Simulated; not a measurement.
**SO2: short molecular dynamics**

Aim: for SO2, follow short trajectories in a supercell.

Computed with an electronic-structure code (DFT PBE+D3(BJ), scalar-relativistic, plane waves, PAW, unless a step's input says otherwise).

## 1. The structure to begin with

Symmetry: Aea2, No. 41, orthorhombic system. The conventional cell has a = 6.070 Å, b = 5.940 Å, c = 6.140 Å, α = 90.00°, β = 90.00°, γ = 90.00°. S (site symmetry 2) is surrounded by 2 O at 1.43 Å. Around O (site symmetry 1) lie 1 S at 1.43 Å.

As a file:

```cif
data_structure
_symmetry_space_group_name_H-M 'P 1'
_symmetry_Int_Tables_number 1
_cell_length_a 6.0700
_cell_length_b 4.2715
_cell_length_c 4.2715
_cell_angle_alpha 88.103
_cell_angle_beta 90.000
_cell_angle_gamma 90.000
_cell_volume 110.69
loop_
_atom_site_label
_atom_site_type_symbol
_atom_site_fract_x
_atom_site_fract_y
_atom_site_fract_z
_atom_site_occupancy
S1 S 0.00000 0.00000 0.00000 1
S2 S 0.50000 0.50000 0.50000 1
O1 O 0.14000 0.26800 0.96800 1
O2 O 0.86000 0.96800 0.26800 1
O3 O 0.36000 0.76800 0.46800 1
O4 O 0.64000 0.46800 0.76800 1
```

The structure comes from the Crystallography Open Database.

## 2. Quick check of gap, pressure and forces

The input, input.yaml:

```yaml
crystal:
  lattice:
    - [6.07, 0.0, 0.0]
    - [0.0, 2.97, 3.07]
    - [0.0, -2.97, 3.07]
  atoms:
    - { symbol: S, position: [0.0, 0.0, 0.0] }
    - { symbol: S, position: [0.5, 0.5, 0.5] }
    - { symbol: O, position: [0.14, 0.268, 0.968] }
    - { symbol: O, position: [0.86, 0.968, 0.268] }
    - { symbol: O, position: [0.36, 0.768, 0.468] }
    - { symbol: O, position: [0.64, 0.468, 0.768] }
basis:
  ecutwfc: 420
kpoints:
  mp_grid: { grid: [4, 4, 4] }
hamiltonian:
  xc: pbe
  dispersion: d3bj
scf:
  occupations: { method: gaussian, width: 0.1 }
output:
  forces: true
  stress: true
  eigenvalues: true
```

Command:

```
$ dft run input.yaml --threads 4 --pin off --max-ram 5120MiB --backend cpu --events-out ev --progress --plain --runs-dir out
```

The program printed, shortened:

```text
[...]
SCF converged after 7 iterations
Free energy (F): -4070.607608 eV
[...]
E sigma→0 (E₀):  -4070.607608 eV
Fermi energy:    1.477083 eV
[...]
--- Forces (eV/Å), atoms counted from 1 ---
  atom   1  S      0.00000000    -0.00000000    -2.05820504
  atom   2  S      0.00000000    -0.00000000    -2.05820504
  atom   3  O      0.92408122     0.97663745     1.02910499
  atom   4  O     -0.92408122    -0.97663745     1.02910499
  atom   5  O     -0.92408122     0.97663745     1.02910499
  atom   6  O      0.92408122    -0.97663745     1.02910499
[...]
--- Stress (GPa, compression-positive) ---
        4.685559      -0.000000       0.000000
       -0.000000       5.106213       0.000000
        0.000000       0.000000       4.508865
  P = ⅓ Tr σ = 4.7669 GPa (47.669 kbar)
--- Band table (eV; the first three rows and the last of 21) ---
  k-point 0: bands = ["-21.6742", "-21.4941", "-19.1022", "-19.0388", "-8.3577", "-7.8566", "-5.3353", "-5.0968", "-4.7477", "-4.6288", "-4.5189", "-4.2993", "-2.4551", "-1.7508", "-1.4919", "-1.2572", "-1.0891", "-0.5512", "2.8663", "3.2285", "7.0514", "8.3798", "8.9488"]
[...]
```

Wall time 1.4 s (4 threads of Arm Neoverse V1, shared host); peak memory 0.34 GiB.

The cell is taken as given, not relaxed at this level.

## 3. The perfect supercell on the trajectory's mesh

The input, input.yaml:

```yaml
crystal:
  lattice:
    - [-6.07, 0.0, 0.0]
    - [0.0, 0.0, -6.14]
    - [0.0, -8.91, 3.07]
  atoms:
    - { symbol: S, position: [0.0, 0.6666666667, 0.3333333333] }
    - { symbol: S, position: [0.0, 0.3333333333, 0.6666666667] }
    - { symbol: S, position: [0.0, 0.0, 0.0] }
    - { symbol: S, position: [0.5, 0.1666666667, 0.3333333333] }
    - { symbol: S, position: [0.5, 0.8333333333, 0.6666666667] }
    - { symbol: S, position: [0.5, 0.5, 0.0] }
    - { symbol: O, position: [0.86, 0.1653333333, 0.5666666667] }
    - { symbol: O, position: [0.86, 0.832, 0.9] }
    - { symbol: O, position: [0.86, 0.4986666667, 0.2333333333] }
    - { symbol: O, position: [0.14, 0.932, 0.1] }
    - { symbol: O, position: [0.14, 0.5986666667, 0.4333333333] }
    - { symbol: O, position: [0.14, 0.2653333333, 0.7666666667] }
    - { symbol: O, position: [0.64, 0.9986666667, 0.2333333333] }
    - { symbol: O, position: [0.64, 0.6653333333, 0.5666666667] }
    - { symbol: O, position: [0.64, 0.332, 0.9] }
    - { symbol: O, position: [0.36, 0.0986666667, 0.4333333333] }
    - { symbol: O, position: [0.36, 0.7653333333, 0.7666666667] }
    - { symbol: O, position: [0.36, 0.432, 0.1] }
  symmetry: { detect: false }
basis:
  ecutwfc: 420
kpoints:
  mp_grid: { grid: [2, 2, 2], shift: [0.5, 0.5, 0.5] }
hamiltonian:
  xc: pbe
  dispersion: d3bj
scf:
  occupations: { method: gaussian, width: 0.1 }
output:
  forces: true
  stress: true
  eigenvalues: true
```

Command:

```
$ dft run input.yaml --threads 4 --pin off --max-ram 5120MiB --backend cpu --events-out ev --progress --plain --runs-dir out
```

The program printed, shortened:

```text
Warning: RAYON_NUM_THREADS=4 ignored (pool sized by the plan → 4); use --threads N
[...]
Pseudopotentials: kind: paw
Pseudopotential: S, paw, valence charge 6, recommended cutoff 420 eV (normal), S.paw
Pseudopotential: O, paw, valence charge 6, recommended cutoff 420 eV (normal), O.paw
Functional definition: PBE
[...]
Crystal: 18 atoms, lattice volume = 332.074 Å³
Basis set: ecut = 420 eV, 6519 PW (Γ), exchange–correlation on 90×90×128 points (8 copies of the dense FFT grid, shifted against one another)
Bands: 72, of which v1, the nominal top of the filled ones, is band 54 counted from 1 (53 counted from 0)
Symmetry: 1 space group operations
k-points: 4 of 8 (time reversal used)
[...]
SCF iter   1: F=—  HF=-12211.850676 eV  |F-HF|=—  |Δ(HF+E_count)|=         —  Δρ=5.72e-3  dr2=7.24e-2  ethr=1.77e-3  ⟨swp⟩=6.5  Hψ=1314  notcnv=0  defer=17
[...]
SCF iter   8: F=-12211.822339 eV  HF=-12211.822339 eV  |F-HF|=7.62e-9  |Δ(HF+E_count)|=   3.03e-7  Δρ=5.79e-6  dr2=9.88e-8  ethr=9.26e-11  ⟨swp⟩=9.2  Hψ=1228  notcnv=0
[...]
SCF converged after 8 iterations
Free energy (F): -12211.822339 eV
[...]
E sigma→0 (E₀):  -12211.822339 eV
Fermi energy:    1.460023 eV
[...]
--- Forces (eV/Å), atoms counted from 1 ---
  atom   1  S      0.00009168     0.00005939    -2.05880129
  atom   2  S      0.00009994     0.00008007    -2.05883946
  atom   3  S      0.00007872     0.00005089    -2.05883578
  atom   4  S     -0.00010172     0.00008078    -2.05881996
  atom   5  S     -0.00009579     0.00006541    -2.05889042
  atom   6  S     -0.00011997     0.00008960    -2.05881692
  atom   7  O      0.92402216     0.97660583     1.02943000
  atom   8  O      0.92403575     0.97661993     1.02943044
[...]
--- Stress (GPa, compression-positive) ---
        4.684481      -0.000060       0.000016
       -0.000060       5.102468       0.000107
        0.000015       0.000107       4.507771
  P = ⅓ Tr σ = 4.7649 GPa (47.649 kbar)
--- Band table (eV) ---
[...]
```

Run time: 2.5 s. Hardware: 4 threads of Arm Neoverse V1, shared host; peak memory 0.69 GiB.

## 4. A trajectory at 800 K

49 steps of 2 fs with a Langevin thermostat, velocities drawn for 800 K, at 1.02 times the reference volume.

input.yaml: that of step 3 with these lines changed.

```diff
@@ -2,5 +2,5 @@
   lattice:
-    - [-6.07, 0.0, 0.0]
-    - [0.0, 0.0, -6.14]
-    - [0.0, -8.91, 3.07]
+    - [-6.110199847, 0.0, 0.0]
+    - [0.0, 0.0, -6.1806634367]
+    - [0.0, -8.9690083422, 3.0903317183]
   atoms:
@@ -24,3 +24,2 @@
     - { symbol: O, position: [0.36, 0.432, 0.1] }
-  symmetry: { detect: false }
 basis:
@@ -33,3 +32,5 @@
 scf:
-  occupations: { method: gaussian, width: 0.1 }
+  occupations: { method: fermi_dirac, width: 0.0689 }
+  lower_state_search: "off"
+  convergence: { dr2_threshold: 1.0e-07 }
 output:
@@ -37,2 +38,9 @@
   stress: true
-  eigenvalues: true
+md:
+  timestep: 2.0
+  n_steps: 49
+  ensemble: nvt_langevin
+  temperature: 800.0
+  initial_velocities: maxwell_boltzmann
+  seed: 77793
+  friction: 0.02
```

Command:

```
$ dft run input.yaml --threads 4 --pin off --max-ram 5120MiB --backend cpu --events-out ev --progress --plain --runs-dir out
```

The program printed, shortened:

```text
Warning: md: disabling space-group detection — thermal motion breaks the input geometry's symmetry, so no spatial operation reduces the k-mesh or symmetrises the density; time reversal is kept, so that k and −k are solved as one point where they differ and the mesh holds both, and exact [...]
Warning: output.stress: scf.convergence.dr2_threshold = 1e-7 eV (the SCF's general default) is looser than the 1.8e-9 eV advised for a printed stress (1e-10 eV for each atom of the cell: 18). What an SCF threshold leaves in a stress goes as its square root, and in the free energy as the [...]
Warning: RAYON_NUM_THREADS=4 ignored (pool sized by the plan → 4); use --threads N
[...]
[... 4 set-up lines as earlier in the session ...]
[...]
Crystal: 18 atoms, lattice volume = 338.715 Å³
Basis set: ecut = 420 eV, 6631 PW (Γ), exchange–correlation on 90×90×128 points (8 copies of the dense FFT grid, shifted against one another)
Bands: 72, of which v1, the nominal top of the filled ones, is band 54 counted from 1 (53 counted from 0)
[... 1 set-up line as earlier in the session ...]
k-points: 4 of 8 (time reversal used)
[...]
SCF iter   1: F=—  HF=-12212.000795 eV  |F-HF|=—  |Δ(HF+E_count)|=         —  Δρ=5.54e-3  dr2=6.72e-2  ethr=1.77e-3  ⟨swp⟩=6.0  Hψ=1338  notcnv=0  defer=12
[...]
md step     0: t =     0.00 fs  T =   755.6 K  F+E_penalty+E_count = -12211.97989331 eV  E_kin = 1.757936 eV  P_inst = 3.4206 GPa  (8 SCF iters)
[...]
md step     1: t =     2.00 fs  T =   740.0 K  F+E_penalty+E_count = -12211.94928560 eV  E_kin = 1.721733 eV  P_inst = 3.3490 GPa  (9 SCF iters)
[...]
SCF iter   7: F=—  HF=-12211.915378 eV  |F-HF|=—  |Δ(HF+E_count)|=   3.03e-6  Δρ=3.70e-5  dr2=4.47e-6  ethr=3.69e-9  ⟨swp⟩=2.0  Hψ=448  notcnv=0
```

## 5. More of the same log: dynamics (nvt_langevin) at 800 K, volume x 1.02

The log, continued, shortened:

```text
SCF iter   8: F=—  HF=-12211.915378 eV  |F-HF|=—  |Δ(HF+E_count)|=   5.34e-7  Δρ=5.78e-6  dr2=1.25e-7  ethr=3.69e-9  ⟨swp⟩=2.5  Hψ=441  notcnv=0
[...]
md step     2: t =     4.00 fs  T =   799.9 K  F+E_penalty+E_count = -12211.91537763 eV  E_kin = 1.861166 eV  P_inst = 2.7111 GPa  (9 SCF iters)
[...]
md step    14: t =    28.00 fs  T =   773.3 K  F+E_penalty+E_count = -12211.45951472 eV  E_kin = 1.799136 eV  P_inst = 2.5922 GPa  (8 SCF iters)
[...]
md step    26: t =    52.00 fs  T =   563.2 K  F+E_penalty+E_count = -12210.68518607 eV  E_kin = 1.310371 eV  P_inst = 0.3131 GPa  (8 SCF iters)
[...]
md step    38: t =    76.00 fs  T =   911.1 K  F+E_penalty+E_count = -12210.36492870 eV  E_kin = 2.119949 eV  P_inst = -0.3597 GPa  (8 SCF iters)
[...]
SCF converged after 10 iterations
Free energy (F): -12210.864422 eV
[...]
E sigma→0 (E₀):  -12210.864422 eV
Entropy (-TS):   -0.000000 eV (-0.000 meV/atom)
Fermi energy:    1.207861 eV
[...]
--- Forces (eV/Å), atoms counted from 1 ---
  atom   1  S     -0.25441084    -0.18215653     0.10464147
  atom   2  S     -0.41209326     0.75430550     1.50701117
  atom   3  S      1.00407042     1.19753433    -0.43262266
  atom   4  S      0.27261854    -1.93722299    -0.60937580
  atom   5  S     -1.21934161     2.28867510     0.55495225
  atom   6  S     -1.86303231    -0.57276147     2.43685695
  atom   7  O     -0.36061358    -1.37868669    -0.54495913
  atom   8  O     -0.73185054     0.13547357    -0.64900184
[...]
--- Stress (GPa, compression-positive) ---
        0.690954       0.162170       0.448329
        0.162170       0.808852       0.315725
        0.448330       0.315724      -0.340428
  P = ⅓ Tr σ = 0.3865 GPa (3.865 kbar)
--- MD trajectory: 49 steps, t = 0.0 → 98.0 fs ---
  final state: T = 926.4 K   F+E_penalty+E_count = -12210.86442224 eV   E_kin = 2.155544 eV
```

Run time: 2.2 min. Hardware: 4 threads of Arm Neoverse V1, shared host; peak memory 0.76 GiB.

## 6. Traces and frames

Every 2 steps (energy changes from step 0; pressure with its kinetic part):

| time (fs) | T (K) | potential (meV/atom) | pressure (GPa) |
| --- | --- | --- | --- |
| 0.0 | 756 | 0.0 | 3.4 |
| 4.0 | 800 | 3.6 | 2.7 |
| 8.0 | 720 | 3.8 | 0.3 |
| 12.0 | 737 | 9.3 | -1.3 |
| 16.0 | 682 | 21.6 | -2.3 |
| 20.0 | 731 | 26.0 | -1.9 |
| 24.0 | 783 | 26.8 | 0.0 |
| 28.0 | 773 | 28.9 | 2.6 |
| 32.0 | 987 | 33.9 | 3.9 |
| 36.0 | 877 | 42.7 | 2.6 |
| 40.0 | 966 | 43.9 | 0.3 |
| 44.0 | 700 | 53.6 | -2.0 |
| 48.0 | 642 | 65.3 | -2.1 |
| 52.0 | 563 | 71.9 | 0.3 |
| 56.0 | 594 | 69.6 | 2.8 |
| 60.0 | 667 | 60.3 | 3.7 |
| 64.0 | 740 | 64.8 | 2.8 |
| 68.0 | 916 | 79.4 | 1.2 |
| 72.0 | 927 | 86.0 | -0.4 |
| 76.0 | 911 | 89.7 | -0.4 |
| 80.0 | 833 | 95.9 | 1.4 |
| 84.0 | 889 | 95.3 | 3.6 |
| 88.0 | 931 | 84.3 | 5.3 |
| 92.0 | 918 | 71.3 | 4.7 |
| 96.0 | 942 | 63.8 | 2.2 |

Positions and forces at chosen times:

```xyz
18
Lattice="-6.110 0.000 0.000 0.000 0.000 -6.181 0.000 -8.969 3.090" Properties=species:S:1:pos:R:3:forces:R:3 pbc="T T T" time_fs=66.0 T_K=839
S    -0.015   -2.896   -3.294    0.559    0.539   -1.829
S     0.199   -5.941   -0.105   -3.049   -1.828    0.981
S    -0.211   -0.356    0.004    1.747    1.057    0.430
S    -3.047   -2.958    0.210    0.512   -0.132   -1.795
S    -3.224   -5.806   -3.377   -0.811   -0.141    0.033
S    -3.099   -0.087   -3.276   -0.887    0.922    0.300
O    -5.263   -4.723    0.307    0.003    0.592    0.460
O    -5.121   -8.862   -2.357   -1.640    0.290   -1.112
O    -5.368   -1.804   -2.740    0.255    0.370    0.764
O    -1.022   -1.314   -5.452   -0.456   -0.427    0.153
O    -0.613   -3.843   -2.417   -0.880   -1.371    1.501
O    -1.003   -6.431    0.702    2.736    1.008   -1.656
O    -3.820   -1.940   -5.335   -0.757    0.697    0.693
O    -3.527   -4.842   -2.328    0.007    0.082    0.094
O    -4.280   -8.270    0.310    2.171   -1.278    0.087
O    -2.727   -4.115    0.994    0.933   -0.625    0.504
O    -2.543   -7.020   -2.993    0.600   -0.582    0.426
O    -2.314   -1.011   -2.434   -1.042    0.825   -0.034
18
Lattice="-6.110 0.000 0.000 0.000 0.000 -6.181 0.000 -8.969 3.090" Properties=species:S:1:pos:R:3:forces:R:3 pbc="T T T" time_fs=98.0 T_K=926
S     0.166   -2.932   -3.208   -0.254   -0.182    0.105
S     0.126   -5.893   -0.290   -0.412    0.754    1.507
S    -0.223   -0.301    0.044    1.004    1.198   -0.433
S    -3.132   -2.756    0.149    0.273   -1.937   -0.609
S    -3.444   -5.878   -3.321   -1.219    2.289    0.555
S    -3.117    0.025   -3.309   -1.863   -0.573    2.437
O    -5.551   -4.584    0.259   -0.361   -1.379   -0.545
O    -5.467   -8.812   -1.968   -0.732    0.135   -0.649
O    -5.469   -1.789   -2.455   -0.016   -0.094    0.245
O    -1.230   -1.279   -5.805   -0.286   -0.600    0.552
O    -0.484   -3.986   -2.443   -0.169   -0.192   -0.229
O    -0.718   -6.708    0.607    0.532    0.534   -0.812
O    -3.887   -1.905   -5.146   -0.434    0.385    0.533
O    -3.455   -4.973   -2.165   -0.206   -0.135   -0.670
O    -4.424   -8.456    0.365    2.802   -0.002   -0.899
O    -2.721   -4.060    0.696    0.074    0.829   -0.146
O    -2.669   -7.052   -3.159    1.457   -2.289    0.046
O    -2.531   -1.113   -2.550   -0.191    1.260   -0.986
```

Pair distribution functions g(r) over the second half, up to half the cell's height:

| r (Å) | O-S | O-O |
| --- | --- | --- |
| 1.25 | 0.0 | 0.0 |
| 1.35 | 0.4 | 0.0 |
| 1.45 | 18.9 | 0.0 |
| 1.55 | 1.9 | 0.0 |
| 1.65 | 0.0 | 0.0 |
| 1.75 | 0.0 | 0.0 |
| 1.85 | 0.0 | 0.0 |
| 1.95 | 0.0 | 0.0 |
| 2.05 | 0.0 | 0.0 |
| 2.15 | 0.0 | 0.0 |
| 2.25 | 0.0 | 0.0 |
| 2.35 | 0.1 | 0.5 |
| 2.45 | 0.2 | 2.0 |
| 2.55 | 0.3 | 1.7 |
| 2.65 | 0.1 | 0.7 |
| 2.75 | 0.5 | 0.8 |
| 2.85 | 0.8 | 0.3 |

## 7. A check of the last frame with more k-points

The input, input.yaml:

```yaml
crystal:
  lattice:
    - [-6.110199847, 0.0, 0.0]
    - [0.0, 0.0, -6.1806634367]
    - [0.0, -8.9690083422, 3.0903317183]
  atoms:
    - { symbol: S, position: [0.9727981341, 0.6824003755, 0.3268831607] }
    - { symbol: S, position: [0.9793508126, 0.3755092372, 0.6570314776] }
    - { symbol: S, position: [0.0365468674, 0.0096970248, 0.0335329913] }
    - { symbol: S, position: [0.5126019029, 0.1295375239, 0.307253986] }
    - { symbol: S, position: [0.5636233751, 0.8649778607, 0.6553839822] }
    - { symbol: S, position: [0.5101966798, 0.5338878056, 0.9971675356] }
    - { symbol: O, position: [0.9084269899, 0.2136166077, 0.5110998994] }
    - { symbol: O, position: [0.8947727167, 0.809600496, 0.9825266436] }
    - { symbol: O, position: [0.894996022, 0.4969717608, 0.1994661093] }
    - { symbol: O, position: [0.2012482616, 0.0104980144, 0.1425836931] }
    - { symbol: O, position: [0.0791685358, 0.6174010421, 0.4444290614] }
    - { symbol: O, position: [0.1174389176, 0.2757302045, 0.7478786873] }
    - { symbol: O, position: [0.6361357813, 0.9387241181, 0.2123881813] }
    - { symbol: O, position: [0.5654080921, 0.6275699759, 0.5544814942] }
    - { symbol: O, position: [0.7240308092, 0.4123104277, 0.9428117113] }
    - { symbol: O, position: [0.4452637551, 0.1136429101, 0.452628662] }
    - { symbol: O, position: [0.4368002524, 0.904174011, 0.7862240802] }
    - { symbol: O, position: [0.4142614509, 0.4746028746, 0.1240502361] }
basis:
  ecutwfc: 420
kpoints:
  mp_grid: { grid: [4, 4, 4] }
hamiltonian:
  xc: pbe
  dispersion: d3bj
scf:
  occupations: { method: fermi_dirac, width: 0.0689 }
output:
  forces: true
  stress: true
  eigenvalues: true
  populations: true
  write_density: true
  write_potential: true
  elf: true
  volumetric_format: npy
```

Command:

```
$ dft run input.yaml --threads 4 --pin off --max-ram 5120MiB --backend cpu --events-out ev --progress --plain --runs-dir out
```

The program printed, shortened:

```text
Warning: RAYON_NUM_THREADS=4 ignored (pool sized by the plan → 4); use --threads N
[...]
[... 4 set-up lines as earlier in the session ...]
[...]
Crystal: 18 atoms, lattice volume = 338.715 Å³
Basis set: ecut = 420 eV, 6631 PW (Γ), exchange–correlation on 90×90×128 points (8 copies of the dense FFT grid, shifted against one another)
Bands: 72, of which v1, the nominal top of the filled ones, is band 54 counted from 1 (53 counted from 0)
[... 1 set-up line as earlier in the session ...]
Space group: P1 (ITA 1), of the structure as read, at distance tolerance 7.0e-5 Å
k-points: 36 of 64 (time reversal used)
[...]
  atom   5  S     -1.21923993     2.28829384     0.55475670
  atom   6  S     -1.86311925    -0.57269193     2.43718662
  atom   7  O     -0.36110613    -1.37870124    -0.54513968
  atom   8  O     -0.73183128     0.13523038    -0.64861096
[...]
--- Stress (GPa, compression-positive) ---
        0.691245       0.162718       0.448362
        0.162719       0.809099       0.315205
        0.448363       0.315205      -0.339927
  P = ⅓ Tr σ = 0.3868 GPa (3.868 kbar)
--- Band table (eV; the first three rows and the last of 36) ---
[...]
--- Löwdin populations: 18 sites ---
  site symbol       q [e]
     0      S      4.4457
     1      S      4.4834
     2      S      4.4160
     3      S      4.4118
     4      S      4.4281
     5      S      4.5196
     6      O      6.5867
     7      O      6.5656
     8      O      6.5801
     9      O      6.6074
    10      O      6.6008
    11      O      6.5804
    12      O      6.6254
    13      O      6.5999
    14      O      6.5613
    15      O      6.6045
    16      O      6.5977
    17      O      6.5847
  spilling = 0.020379 (of n_electrons = 108.000000)
```

Wall time 34 s (4 threads of Arm Neoverse V1, shared host); peak memory 1.2 GiB.

Site by site:

| atom | Löwdin electrons |
| --- | --- |
| S1 | 4.45 |
| S2 | 4.48 |
| S3 | 4.42 |
| S4 | 4.41 |
| S5 | 4.43 |
| S6 | 4.52 |
| O7 | 6.59 |
| O8 | 6.57 |
| O9 | 6.58 |
| O10 | 6.61 |
| O11 | 6.60 |
| O12 | 6.58 |
| O13 | 6.63 |
| O14 | 6.60 |
| O15 | 6.56 |
| O16 | 6.60 |
| O17 | 6.60 |
| O18 | 6.58 |

The Löwdin counts miss 2.20 of the 108 electrons, which the atomic orbitals do not span, so they are no charges.

Density in a lattice plane of the grid's cell (edges 6.11 and 9.49 Å, at 0.010 of the third edge), which holds S and O.

Ten even steps from ' ' (0.00 e/Å³) to '@' (7.07 e/Å³):
```
  ..                            
                                
              ..                
            ..::..              
              ..                
                                
                                
                                
                                
                                
            ..::..              
              ....              
                                
                ......          
                ..--++--        
    ..--::        ::==--        
  ..==@@##..                    
....--**==..                    
    ....                      ..
......                        ..
```
Columns run along the first of these edges and rows up along the second, over one cell in 16 and 20 even steps from the bottom left corner. Atoms in the plane (fractional): S at (0.04, 0.03), O at (0.20, 0.14).

ELF in the same plane.

Values, 12 rows by 8 columns:
```
0.75 0.86 0.03 0.30 0.43 0.02 0.02 0.14
0.03 0.01 0.17 0.85 0.83 0.22 0.01 0.00
0.02 0.04 0.06 0.63 0.54 0.47 0.51 0.01
0.03 0.13 0.01 0.21 0.78 0.97 0.83 0.01
0.02 0.01 0.00 0.03 0.32 0.69 0.09 0.03
0.20 0.01 0.08 0.69 0.67 0.06 0.02 0.33
0.05 0.01 0.20 0.77 0.79 0.19 0.01 0.10
0.01 0.00 0.04 0.46 0.44 0.38 0.17 0.01
0.03 0.49 0.37 0.32 0.71 0.72 0.70 0.03
0.34 0.76 0.80 0.20 0.37 0.81 0.61 0.03
0.44 0.79 0.78 0.31 0.03 0.16 0.03 0.52
0.38 0.75 0.28 0.01 0.00 0.00 0.12 0.44
```
Columns run along the first of these edges and rows up along the second, over one cell in 8 and 12 even steps from the bottom left corner. Atoms in the plane (fractional): S at (0.04, 0.03), O at (0.20, 0.14).

Both are smooth fields of the valence electrons: close to the nuclei they are not physical.

Outside the cores ELF peaks at 1.00 beside S, off the lines to its neighbours, 0.9 Å from S; 0.90 beside O, off the lines to its neighbours, 0.6 Å from O; 0.81 on the O–S line, 0.7 Å from O.

Against the trajectory's mesh the free energy moves by -0.0 meV/atom and the forces by up to 0.001 eV/Å.

## 8. Outcome

| quantity | value |
| --- | --- |
| mean temperature, second half (800 K run) | 817 K, spread 145 K |
| mean pressure, second half (800 K run) | 2.2 GPa |
| mean potential energy above the perfect cell (800 K run) | 68 meV/atom |
| mean square move, first to last frame (800 K run) | O 0.32, S 0.10 Å² |

What this shows: Over the second half of the 800 K run the temperature averages 817 K, with a standard deviation of 145 K. The coarse mesh of the trajectory leaves force errors of up to 0.00 eV/Å. The trajectories are far too short for converged averages.
